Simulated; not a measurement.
# NbMoS4: from a guess to a relaxed structure, part 3 of 3

Aim: relax a trial structure of NbMoS4 and see where it ends.

DFT PBE, scalar-relativistic, plane waves, PAW. Earlier steps stand in the parts before.

## Step 4: Final relaxation

The end of the coarse run is made exact in the group found at a tolerance of 0.06 Å and reduced to its primitive cell. The moments had died out, so spin is switched off.

The input, input.yaml:

```yaml
crystal:
  lattice:
    - [0.0, 3.5629387094, 3.5629387094]
    - [3.5629387094, 0.0, 3.5629387094]
    - [3.5629387094, 3.5629387094, 0.0]
  atoms:
    - { symbol: Nb, position: [0.0, 0.0, 0.0] }
    - { symbol: Mo, position: [0.25, 0.25, 0.25] }
    - { symbol: S, position: [0.6252390955, 0.6252390955, 0.6252390955] }
    - { symbol: S, position: [0.1242827136, 0.6252390955, 0.6252390955] }
    - { symbol: S, position: [0.6252390955, 0.1242827136, 0.6252390955] }
    - { symbol: S, position: [0.6252390955, 0.6252390955, 0.1242827136] }
basis:
  ecutwfc: 420
kpoints:
  mp_grid: { grid: [10, 10, 10] }
hamiltonian:
  xc: pbe
scf:
  occupations: { method: gaussian, width: 0.1 }
output:
  forces: true
  stress: true
  eigenvalues: true
relax:
  adjacent_minimum: "off"
  f_tol: 0.01
  max_steps: 80
  cell: { stress_tol: 0.05 }
```

On the command line:

```console
dft run input.yaml --threads 1 --pin off --max-ram 2560MiB --backend cpu --events-out ev --progress --plain --runs-dir out
```

The program printed:

```text
Warning: RAYON_NUM_THREADS=1 ignored (pool sized by the plan → 1); use --threads N
Engine: dft, x86_64-unknown-linux-gnu
Pseudopotentials: kind: paw
Pseudopotential: Nb, paw, valence charge 13, recommended cutoff 420 eV (normal), Nb.paw
Pseudopotential: Mo, paw, valence charge 14, recommended cutoff 420 eV (normal), Mo.paw
Pseudopotential: S, paw, valence charge 6, recommended cutoff 420 eV (normal), S.paw
Functional definition: PBE
  parameter kappa = 0.804
  parameter beta = 0.06672455060314922
  exchange = pbe_x(kappa = kappa, mu = beta*pi^2/3)
  correlation = pbe_c(beta = beta)
Crystal: 6 atoms, lattice volume = 90.460 Å³
Basis set: ecut = 420 eV, 1807 PW (Γ), exchange–correlation on 72×72×72 points (8 copies of the dense FFT grid, shifted against one another)
Bands: 32, of which v1, the nominal top of the filled ones, is band 26 counted from 1 (25 counted from 0)
Symmetry: 24 space group operations
Space group: F-43m (ITA 216), of the structure as read, at distance tolerance 4.5e-5 Å
k-points: 47 of 1000 (time reversal used)
Non-local potential: Nb, projectors of the file, l = 0: 3, l = 1: 2, l = 2: 2, l = 3: 1
Non-local potential: Mo, projectors of the file, l = 0: 3, l = 1: 2, l = 2: 2, l = 3: 1
Non-local potential: S, projectors of the file, l = 0: 2, l = 1: 2, l = 2: 2
PAW form: soft (Blöchl's): semilocal exchange-correlation on the pseudo side does not see the compensation charge
PAW one-centre angular grid: Nb, 590 points (default); XC on 64 Gauss nodes
PAW one-centre angular grid: Mo, 590 points (default); XC on 64 Gauss nodes
PAW one-centre angular grid: S, 110 points (default); XC on 64 Gauss nodes
Initial density: superposition of atomic densities (neutral atoms: chi_scale 0, normalization atom), corrected by the library's trained network
Initial wavefunctions: pseudopotential atomic-orbital guess
Functional: x = pbe(κ = 0.804, μ = 0.2195149727645171), c = pbe(β = 0.06672455060314922)
SCF iter   1: F=—  HF=-13109.957708 eV  |F-HF|=—  |Δ(HF+E_count)|=         —  Δρ=1.06e-2  dr2=3.17e-1  ethr=1.77e-3  ⟨swp⟩=5.0  Hψ=5828  notcnv=0
preconditioner: auto → Kerker (q_TF=auto, 2.480 Å⁻¹)  [metal: Δε(μ)=0.007 eV  Ē_g=7.388 eV  σ=0.100 eV  W_gap=0.04  n_scr=14 (ndim 8)  ℏωp=23.1 eV  f_vac=0.000  D(μ)=5.08/eV (n_scr^D=58)]
SCF iter   2: F=—  HF=-13109.928388 eV  |F-HF|=—  |Δ(HF+E_count)|=   2.93e-2  Δρ=5.57e-3  dr2=8.96e-2  ethr=6.21e-4  ⟨swp⟩=1.0  Hψ=1880  notcnv=0  defer=1
SCF iter   3: F=—  HF=-13109.917054 eV  |F-HF|=—  |Δ(HF+E_count)|=   1.13e-2  Δρ=7.57e-4  dr2=4.68e-4  ethr=1.76e-4  ⟨swp⟩=2.1  Hψ=1641  notcnv=0  defer=1
SCF iter   4: F=—  HF=-13109.916950 eV  |F-HF|=—  |Δ(HF+E_count)|=   1.04e-4  Δρ=2.11e-4  dr2=9.58e-5  ethr=9.17e-7  ⟨swp⟩=2.8  Hψ=2837  notcnv=0  defer=1
SCF iter   5: F=—  HF=-13109.916925 eV  |F-HF|=—  |Δ(HF+E_count)|=   2.43e-5  Δρ=3.82e-5  dr2=1.61e-6  ethr=1.88e-7  ⟨swp⟩=1.9  Hψ=1590  notcnv=0  defer=4
SCF iter   6: F=—  HF=-13109.916925 eV  |F-HF|=—  |Δ(HF+E_count)|=   1.52e-8  Δρ=8.88e-6  dr2=1.52e-7  ethr=1.96e-10  ⟨swp⟩=8.1  Hψ=7043  notcnv=0
SCF iter   7: F=-13109.916925 eV  HF=-13109.916925 eV  |F-HF|=3.35e-10  |Δ(HF+E_count)|=   6.64e-9  Δρ=1.03e-6  dr2=1.06e-9  ethr=1.96e-10  ⟨swp⟩=3.1  Hψ=4089  notcnv=0
SCF 1 converged in 7 iterations: F = -13109.916925 eV  dr2 = 1.06e-9
relax step   1: F+E_penalty+E_count = -13109.91692521 eV  Δ(F+E_penalty+E_count) = +0.000e0 eV  max|allowed force component| = 4.884e-2 eV/Å  Δτ_max = 0.0000 Å  P = +1.065 GPa  Ω = 90.460 Å³  (7 SCF iters, dr2 threshold 1.00e-7 eV, accepted)
Crystal: 6 atoms, lattice volume = 91.282 Å³
Initial density: handed on by an earlier stage of this run
Initial wavefunctions: those handed on with the density
iter 1 solved again at ethr=4.31e-6 eV; its pass at ethr=3.10e-3 eV (dr2=2.20e-3 eV) is discarded
SCF iter   1: F=—  HF=-13109.920271 eV  |F-HF|=—  |Δ(HF+E_count)|=         —  Δρ=8.87e-4  dr2=2.16e-3  ethr=4.31e-6  ⟨swp⟩=2.2  Hψ=7355  notcnv=0
preconditioner: auto → Kerker (q_TF=auto, 2.476 Å⁻¹)  [metal: Δε(μ)=0.003 eV  Ē_g=7.270 eV  σ=0.100 eV  W_gap=0.02  n_scr=14 (ndim 8)  ℏωp=23.0 eV  f_vac=0.000  D(μ)=5.58/eV (n_scr^D=58)]
SCF iter   2: F=—  HF=-13109.920082 eV  |F-HF|=—  |Δ(HF+E_count)|=   1.88e-4  Δρ=4.21e-4  dr2=5.16e-4  ethr=4.23e-6  ⟨swp⟩=1.0  Hψ=1506  notcnv=0
SCF iter   3: F=—  HF=-13109.920000 eV  |F-HF|=—  |Δ(HF+E_count)|=   8.22e-5  Δρ=6.00e-5  dr2=7.03e-6  ethr=1.01e-6  ⟨swp⟩=1.6  Hψ=1562  notcnv=0
iter 4 did not close the SCF: its close was put off for the readings that it lacked (scf_convergence_deferred on its scf_iter line)
SCF iter   4: F=-13109.919999 eV  HF=-13109.919999 eV  |F-HF|=8.26e-9  |Δ(HF+E_count)|=   1.74e-6  Δρ=1.21e-5  dr2=8.63e-8  ethr=1.38e-8  ⟨swp⟩=2.5  Hψ=2294  notcnv=0
iter 5 did not close the SCF: its close was put off for the readings that it lacked (scf_convergence_deferred on its scf_iter line)
SCF iter   5: F=-13109.919999 eV  HF=-13109.919999 eV  |F-HF|=4.91e-10  |Δ(HF+E_count)|=  3.29e-10  Δρ=9.80e-7  dr2=1.06e-9  ethr=1.69e-10  ⟨swp⟩=2.1  Hψ=1950  notcnv=0
SCF iter   6: F=-13109.919999 eV  HF=-13109.919999 eV  |F-HF|=2.73e-11  |Δ(HF+E_count)|=  5.64e-11  Δρ=2.38e-7  dr2=6.45e-11  ethr=2.08e-12  ⟨swp⟩=1.1  Hψ=4066  notcnv=0
SCF 2 converged in 6 iterations: F = -13109.919999 eV  dr2 = 6.45e-11
relax step   2: F+E_penalty+E_count = -13109.91999854 eV  Δ(F+E_penalty+E_count) = -3.073e-3 eV  max|allowed force component| = 2.336e-2 eV/Å  Δτ_max = 0.0018 Å  P = +0.004 GPa  Ω = 91.282 Å³  energy of the carried Pulay correction = -1.073e-4 eV  (6 SCF iters, dr2 threshold 6.00e-7 eV, accepted)
Crystal: 6 atoms, lattice volume = 91.302 Å³
iter 1 solved again at ethr=8.19e-9 eV; its pass at ethr=3.10e-3 eV (dr2=4.17e-6 eV) is discarded
SCF iter   1: F=—  HF=-13109.920130 eV  |F-HF|=—  |Δ(HF+E_count)|=         —  Δρ=4.26e-5  dr2=3.09e-6  ethr=8.19e-9  ⟨swp⟩=2.2  Hψ=7103  notcnv=0
preconditioner: auto → Kerker (q_TF=auto, 2.476 Å⁻¹)  [metal: Δε(μ)=0.001 eV  Ē_g=7.261 eV  σ=0.100 eV  W_gap=0.01  n_scr=14 (ndim 8)  ℏωp=23.0 eV  f_vac=0.000  D(μ)=5.61/eV (n_scr^D=58)]
SCF iter   2: F=—  HF=-13109.920116 eV  |F-HF|=—  |Δ(HF+E_count)|=   1.38e-5  Δρ=2.40e-5  dr2=9.19e-7  ethr=6.06e-9  ⟨swp⟩=1.0  Hψ=1520  notcnv=0
SCF iter   3: F=—  HF=-13109.920116 eV  |F-HF|=—  |Δ(HF+E_count)|=   2.04e-7  Δρ=5.05e-6  dr2=4.38e-8  ethr=1.80e-9  ⟨swp⟩=2.1  Hψ=2058  notcnv=0
iter 4 did not close the SCF: its close was put off for the readings that it lacked (scf_convergence_deferred on its scf_iter line)
SCF iter   4: F=-13109.920116 eV  HF=-13109.920116 eV  |F-HF|=5.49e-10  |Δ(HF+E_count)|=   1.00e-8  Δρ=1.34e-6  dr2=1.25e-9  ethr=8.59e-11  ⟨swp⟩=2.0  Hψ=2079  notcnv=0
iter 5 did not close the SCF: its close was put off for the readings that it lacked (scf_convergence_deferred on its scf_iter line)
SCF iter   5: F=-13109.920116 eV  HF=-13109.920116 eV  |F-HF|=4.37e-11  |Δ(HF+E_count)|=  1.46e-11  Δρ=2.33e-7  dr2=6.37e-11  ethr=2.45e-12  ⟨swp⟩=2.2  Hψ=2200  notcnv=0
SCF iter   6: F=-13109.920116 eV  HF=-13109.920116 eV  |F-HF|=1.82e-12  |Δ(HF+E_count)|=  9.09e-12  Δρ=4.85e-8  dr2=3.05e-12  ethr=1.00e-12  ⟨swp⟩=1.0  Hψ=3196  notcnv=0
SCF 3 converged in 6 iterations: F = -13109.920116 eV  dr2 = 3.05e-12
relax step   3: F+E_penalty+E_count = -13109.92011606 eV  Δ(F+E_penalty+E_count) = -1.175e-4 eV  max|allowed force component| = 8.823e-3 eV/Å  Δτ_max = 0.0011 Å  P = -0.021 GPa  Ω = 91.302 Å³  energy of the carried Pulay correction = -1.099e-4 eV  (6 SCF iters, dr2 threshold 3.41e-8 eV, accepted)
Initial wavefunctions: pseudopotential atomic-orbital guess (no wavefunctions were taken with the density)
iter 1 solved again at ethr=4.16e-7 eV; its pass at ethr=3.10e-3 eV (dr2=2.12e-4 eV) is discarded
SCF iter   1: F=—  HF=-13109.920246 eV  |F-HF|=—  |Δ(HF+E_count)|=         —  Δρ=3.27e-5  dr2=3.15e-8  ethr=4.16e-7  ⟨swp⟩=3.0  Hψ=9761  notcnv=0
eigensolver tolerance schedule: the retry pair's looser diagonalisation over-reported the residual by 6730.83 of it (diagonalisation noise at 9.26 of the residual, at the tolerance the schedule requests for it); recorded, not acted on — ethr = c·dr2/N_el stays at c = 1.0e-1
SCF iter   2: F=—  HF=-13109.920234 eV  |F-HF|=—  |Δ(HF+E_count)|=   1.21e-5  Δρ=1.66e-5  dr2=8.01e-9  ethr=6.17e-11  ⟨swp⟩=2.6  Hψ=2761  notcnv=0
iter 3 did not close the SCF: its close was put off for the readings that it lacked (scf_convergence_deferred on its scf_iter line)
SCF iter   3: F=-13109.920234 eV  HF=-13109.920234 eV  |F-HF|=1.64e-10  |Δ(HF+E_count)|=   6.56e-7  Δρ=3.94e-7  dr2=3.65e-11  ethr=1.57e-11  ⟨swp⟩=2.9  Hψ=2683  notcnv=0
iter 4 did not close the SCF: its close was put off for the readings that it lacked (scf_convergence_deferred on its scf_iter line)
SCF iter   4: F=-13109.920234 eV  HF=-13109.920234 eV  |F-HF|=1.82e-12  |Δ(HF+E_count)|=  1.75e-10  Δρ=7.86e-8  dr2=2.02e-12  ethr=1.00e-12  ⟨swp⟩=1.0  Hψ=1504  notcnv=0
iter 5 did not close the SCF: its close was put off for the readings that it lacked (scf_convergence_deferred on its scf_iter line)
SCF iter   5: F=-13109.920234 eV  HF=-13109.920234 eV  |F-HF|=0.00e0  |Δ(HF+E_count)|=  3.64e-12  Δρ=1.56e-8  dr2=1.32e-13  ethr=1.00e-12  ⟨swp⟩=1.0  Hψ=1504  notcnv=0
iter 6 did not close the SCF: its close was put off for the readings that it lacked (scf_convergence_deferred on its scf_iter line)
SCF iter   6: F=-13109.920234 eV  HF=-13109.920234 eV  |F-HF|=1.82e-12  |Δ(HF+E_count)|=  1.82e-12  Δρ=2.30e-9  dr2=6.11e-15  ethr=1.00e-12  ⟨swp⟩=1.0  Hψ=1504  notcnv=0
SCF iter   7: F=-13109.920234 eV  HF=-13109.920234 eV  |F-HF|=3.64e-12  |Δ(HF+E_count)|=  1.82e-12  Δρ=4.54e-10  dr2=1.66e-16  ethr=1.00e-12  ⟨swp⟩=1.0  Hψ=3196  notcnv=0
SCF 4 converged in 7 iterations: F = -13109.920234 eV  dr2 = 1.66e-16
relax step   4: F+E_penalty+E_count = -13109.92023432 eV  Δ(F+E_penalty+E_count) = -1.183e-4 eV  max|allowed force component| = 8.822e-3 eV/Å  Δτ_max = 0.0000 Å  P = -0.020 GPa  Ω = 91.302 Å³  stress off target by 2.02e-2 GPa  SCF on the basis re-selected at this cell (its energy is not comparable with the rows above)  (7 SCF iters)
basis re-selected at this cell: Δ(F+E_penalty+E_count) = -1.183e-4 eV, ΔP = +0.000 GPa vs the last step (what re-selecting the basis moved, of the pressure what is left beyond the Pulay correction that the steps carried, after the strain that the cell walked since its last selection, with what the two solves' SCF thresholds leave and, on support functions, any second-order correction that the steps lacked; it is no measure of the basis error at this ecutwfc). This SCF's stress stands 2.02e-2 GPa from its target on what of the cell is left free (relax.cell.stress_tol is 5.00e-2 GPa) and its largest allowed force component is 8.82e-3 eV/Å (relax.f_tol is 1.00e-2 eV/Å): within both
SCF converged after 7 iterations
Free energy (F): -13109.920234 eV
Harris-Foulkes:  -13109.920234 eV  (|F-HF|=3.64e-12)
Internal energy: -13109.892172 eV  (E = F + TS)
E sigma→0 (E₀):  -13109.906203 eV
Entropy (-TS):   -0.028062 eV (-4.677 meV/atom)
Fermi energy:    14.852427 eV
--- Per-component energies (eV) ---
  E_band       = -98.799252
  E_kinetic    = 1259.818669
  E_local      = -2009.875285  (includes V_loc(G=0)·N_el)
  E_nonlocal   = 383.908313
  E_hartree    = 664.220803
  E_xc         = -745.520321
  E_vxc        = -789.697115  (∫ρ·V_xc dr)
  E_paw        = -8675.753869  (= ΣΔE_a)
  E_vpaw       = -271.395485  (= ΣTr[D̂ρ^β])
  E_aug_tail   = 0.000046  (compensation charges beyond the density's cutoff)
  E_ewald      = -3986.690527
  E_smearing   = -0.028062  (= −TS)
  E_closure    = 0.000000  (closes the sum)
  Σ components = -13109.920234   (vs F -13109.920234, Δ=0.00e0)
--- Forces (eV/Å), atoms counted from 1 ---
  atom   1  Nb     0.00000000    -0.00000000    -0.00000000
  atom   2  Mo    -0.00000000     0.00000000     0.00000000
  atom   3  S     -0.00882213    -0.00882213    -0.00882213
  atom   4  S     -0.00882213     0.00882213     0.00882213
  atom   5  S      0.00882213    -0.00882213     0.00882213
  atom   6  S      0.00882213     0.00882213    -0.00882213
  max |Σ_I F_I| component: 5.20e-17 eV/Å
--- Stress (GPa, compression-positive) ---
       -0.020197       0.000000       0.000000
        0.000000      -0.020197       0.000000
        0.000000       0.000000      -0.020197
  P = ⅓ Tr σ = -0.0202 GPa (-0.202 kbar)
--- Band table (eV; the first three rows and the last of 47) ---
  k-point 0: bands = ["-46.3726", "-40.9150", "-20.4562", "-20.4562", "-20.4562", "-16.9593", "-16.9593", "-16.9593", "-3.3571", "2.1790", "2.1790", "2.1790", "4.5572", "7.1132", "7.1132", "7.1132", "8.1021", "8.1021", "13.0209", "13.7622", "13.7622", "13.7622", "15.6165", "15.6165", "15.7758", "15.7758", "15.7758", "16.4456", "16.4456", "16.4456", "16.8201", "16.8201"]
  k-point 1: bands = ["-46.3726", "-40.9150", "-20.4565", "-20.4564", "-20.4564", "-16.9600", "-16.9592", "-16.9592", "-3.2941", "1.8100", "2.1479", "2.1479", "4.9152", "7.1590", "7.1947", "7.1947", "8.1961", "8.1961", "13.2626", "13.6267", "13.6267", "13.7502", "15.2111", "15.2111", "15.7872", "15.8280", "15.8513", "15.8513", "16.3622", "16.3622", "16.5908", "16.5908"]
  k-point 2: bands = ["-46.3726", "-40.9151", "-20.4570", "-20.4567", "-20.4567", "-16.9617", "-16.9590", "-16.9590", "-3.1119", "1.0839", "2.0702", "2.0702", "5.4814", "7.3950", "7.3950", "7.4781", "8.4911", "8.4911", "13.1620", "13.1620", "13.4583", "14.0043", "14.7377", "14.7377", "14.9816", "15.5419", "15.5419", "15.8174", "16.1518", "16.1518", "16.4297", "16.6479"]
  k-point 46: bands = ["-46.3724", "-40.9152", "-20.4606", "-20.4594", "-20.4553", "-16.9657", "-16.9606", "-16.9582", "-1.5010", "-1.4938", "1.6440", "1.6606", "7.5820", "7.5979", "8.5283", "8.5435", "10.6108", "10.6120", "10.8190", "10.8354", "12.8057", "12.8803", "13.6958", "13.6992", "14.1644", "14.3561", "14.7895", "14.9252", "15.1801", "15.4926", "16.7286", "16.8124"]
--- Relaxed structure (3 steps of the walk, 3 accepted, 1 SCFs on fresh bases) ---
  F+E_penalty+E_count = -13109.92023432 eV   max|allowed force component| = 8.822e-3 eV/Å   (the final SCF, on the basis selected at the relaxed cell)
  cell:  # Å, volume = 91.3016 Å³
    - [-4.84060343125081e-33, 3.573958149754408, 3.573958149754408]
    - [3.573958149754408, -1.2738430082238975e-33, 3.573958149754408]
    - [3.573958149754408, 3.573958149754408, -6.216353880132619e-33]
  atoms:
    - { symbol: Nb, position: [1.2679165768707227e-20, 2.535833153742638e-21, -1.775083207619036e-20] }
    - { symbol: Mo, position: [0.24999999999999997, 0.24999999999999997, 0.24999999999999997] }
    - { symbol: S, position: [0.6250020144415936, 0.6250020144415936, 0.6250020144415936] }
    - { symbol: S, position: [0.12499395667521884, 0.6250020144415936, 0.6250020144415936] }
    - { symbol: S, position: [0.6250020144415936, 0.12499395667521884, 0.6250020144415936] }
    - { symbol: S, position: [0.6250020144415936, 0.6250020144415936, 0.12499395667521884] }
```

Run time: 58 s. Hardware: 1 thread of Intel Xeon Platinum 8375C at 2.90GHz (Ice Lake), shared host; peak memory 0.46 GiB.

Step by step:

```csv
step,E - E(step 1) (eV/cell),largest force component (eV/Å),pressure (GPa),volume (Å³)
1,0.0000,0.0488,1.06,90.46
2,-0.0031,0.0234,0.00,91.28
3,-0.0032,0.0088,-0.02,91.30
4,-0.0033,0.0088,-0.02,91.30
```

Step 1 is the start. Step 4 repeats the geometry before it on a plane-wave basis chosen anew for that cell, so its energy need not be comparable with the rows above.

Lengths and angles in the start's conventional setting:

|  | before | after | change |
| --- | --- | --- | --- |
| a (Å) | 7.126 | 7.148 | +0.3 % |
| b (Å) | 7.126 | 7.148 | +0.3 % |
| c (Å) | 7.126 | 7.148 | +0.3 % |
| volume (Å³/atom) | 15.08 | 15.22 | +0.9 % |
| shortest distance (Å) | 2.515 | 2.527 | +0.5 % |
| space group (0.01 Å) | F-43m | F-43m | same |

Forces and stress were held to the start's 24 operations: a distortion of lower symmetry was not tested.

## Step 5: Summary of results

This closing draws on all 3 parts. Changes of volume or cell count from the first structure of part 1.

| quantity | value |
| --- | --- |
| symmetry at the end (tolerance 0.05 Å) | space group F-43m (No. 216) |
| conventional cell | a = 7.148 Å, b = 7.148 Å, c = 7.148 Å, α = 90.00°, β = 90.00°, γ = 90.00° |
| volume | 15.22 Å³/atom |
| energy over the elements | +1.11 eV/atom |
| gap on the mesh | none (metal) |

**Reading.** The space group F-43m (No. 216) is kept, and the volume per atom shrinks by 21.7 % from the first guess. The formation energy is positive, so the separate elements lie lower. No finished test with a distortion of lower symmetry is shown, so the end may be a saddle point. Other magnetic orders were not searched.
